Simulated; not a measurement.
**K on Ru (Ruthenium) (001)**

One table from this session's results is given with a row withheld; the runs are named, their logs left out.

Computed with an electronic-structure code (DFT PBE, scalar-relativistic, plane waves, PAW, unless a step's input says otherwise).

2 further runs of the same task are left out: 2 set aside as unsound or not needed.

### The starting structure

It takes space group P-6m2 (No. 187, hexagonal). The conventional cell has a = 2.720 Å, b = 2.720 Å, c = 21.297 Å, α = 90.00°, β = 90.00°, γ = 120.00°. Ru (site symmetry 3m) has 9 Ru at 2.60 to 2.72 Å as nearest neighbours. Ru (site symmetry -6m2) has 12 Ru at 2.60 to 2.72 Å as nearest neighbours.

Structure file:

```cif
data_structure
_symmetry_space_group_name_H-M 'P 1'
_symmetry_Int_Tables_number 1
_cell_length_a 4.7112
_cell_length_b 4.7112
_cell_length_c 21.2968
_cell_angle_alpha 90.000
_cell_angle_beta 90.000
_cell_angle_gamma 120.000
_cell_volume 409.37
loop_
_atom_site_label
_atom_site_type_symbol
_atom_site_fract_x
_atom_site_fract_y
_atom_site_fract_z
_atom_site_occupancy
Ru1 Ru 0.33333 0.33333 0.39912 1
Ru2 Ru 0.66667 0.00000 0.39912 1
Ru3 Ru 0.00000 0.66667 0.39912 1
Ru4 Ru 0.66667 0.66667 0.49631 1
Ru5 Ru 0.00000 0.33333 0.49631 1
Ru6 Ru 0.33333 0.00000 0.49631 1
Ru7 Ru 0.33333 0.33333 0.59349 1
Ru8 Ru 0.66667 0.00000 0.59349 1
Ru9 Ru 0.00000 0.66667 0.59349 1
```

This (001) slab, 4.3 Å thick as cut, with 17 Å of vacuum; its outer planes are Ru (top) and Ru (bottom), was relaxed beforehand with its lower half held: -52902.0907 eV, work function 4.96 eV.

The first run:

Planes are indexed in the bulk's conventional cell (P6_3/mmc (No. 194)), a = 2.720 Å, b = 2.720 Å, c = 4.297 Å, α = 90.00°, β = 90.00°, γ = 120.00°.

input.yaml reads:

```yaml
crystal:
  lattice:
    - [4.7112216559, 0.0, 0.0]
    - [-2.355610828, 4.0800376369, 0.0]
    - [0.0, 0.0, 23.2967694965]
  atoms:
    - { symbol: Ru, position: [0.3333333333, 0.3333333333, 0.3648574538] }
    - { symbol: Ru, position: [0.6666666667, 0.0, 0.3648574538] }
    - { symbol: Ru, position: [0.0, 0.6666666667, 0.3648574538] }
    - { symbol: Ru, position: [0.6666666667, 0.6666666667, 0.4537003673] }
    - { symbol: Ru, position: [0.0, 0.3333333333, 0.4537003673] }
    - { symbol: Ru, position: [0.3333333333, 0.0, 0.4537003673] }
    - { symbol: Ru, position: [0.3333333333, 0.3333333333, 0.5425413209] }
    - { symbol: Ru, position: [0.6666666667, 0.0, 0.5425413209] }
    - { symbol: Ru, position: [0.0, 0.6666666667, 0.5425413209] }
    - { symbol: K, position: [0.3333333333, 0.3333333333, 0.6927767431] }
basis:
  ecutwfc: 420
kpoints:
  mp_grid: { grid: [6, 6, 1] }
hamiltonian:
  xc: pbe
scf:
  occupations: { method: gaussian, width: 0.1 }
output:
  forces: true
  eigenvalues: true
  write_density: true
  write_potential: true
  elf: true
  volumetric_format: npy
relax:
  adjacent_minimum: "off"
  f_tol: 0.03
  max_steps: 70
  constraints: [{ sites: [0, 1, 2] }]
efield:
  axis: 3
  dipole_correction: true
```

Command:

```sh
$ dft run input.yaml --threads 2 --pin off --max-ram 5120MiB --backend cpu --events-out ev --progress --plain --runs-dir out
```

Among the steps run: K put at a top (Ru) site; K put at a hollow (nearest Ru) site; K put at a bridge (Ru-Ru) site; K put at a hollow over Ru site.

One of the session's tables, all rows but one given; the rest of the session is left out.

It belongs to the step «K: energies by site». 

| start | height (Å) | Δφ, top (eV) | Δ dipole (e·Å) |
| --- | --- | --- | --- |
| top (Ru) at (0.33, 0.33) | 3.01 | -2.83 | +0.309 |
| hollow (nearest Ru) at (0.67, 0.33) | 2.97 | -2.87 | +0.314 |
| bridge (Ru-Ru) at (0.67, 0.50) | 2.98 | -2.86 | +0.313 |
| hollow over Ru at (0.67, 0.67) | ? | ? | ? |

Estimate the missing values for hollow over Ru at (0.67, 0.67).

**Answer.** height (Å): 2.97; Δφ, top (eV): -2.88; Δ dipole (e·Å): +0.315.

Caveats from the session: A start on a symmetric site keeps its symmetry, so an end may be a saddle point and not a minimum. In some runs the vacuum holds more charge than the dipole correction wants, so vacuum levels can be off. Warnings in the runs' records: xc potential rough in thin density, vacuum density over bound.

Cost: 5 of the runs behind this (PBE relaxation; inputs of 9 to 10 atoms) needed 42 to 84 s of wall time each (median 51 s), on 2 threads of Intel Xeon 6975P-C (Granite Rapids) or Intel Xeon at 2.5 GHz (Skylake/Cascade Lake). The hosts were shared, and the program was a development build.
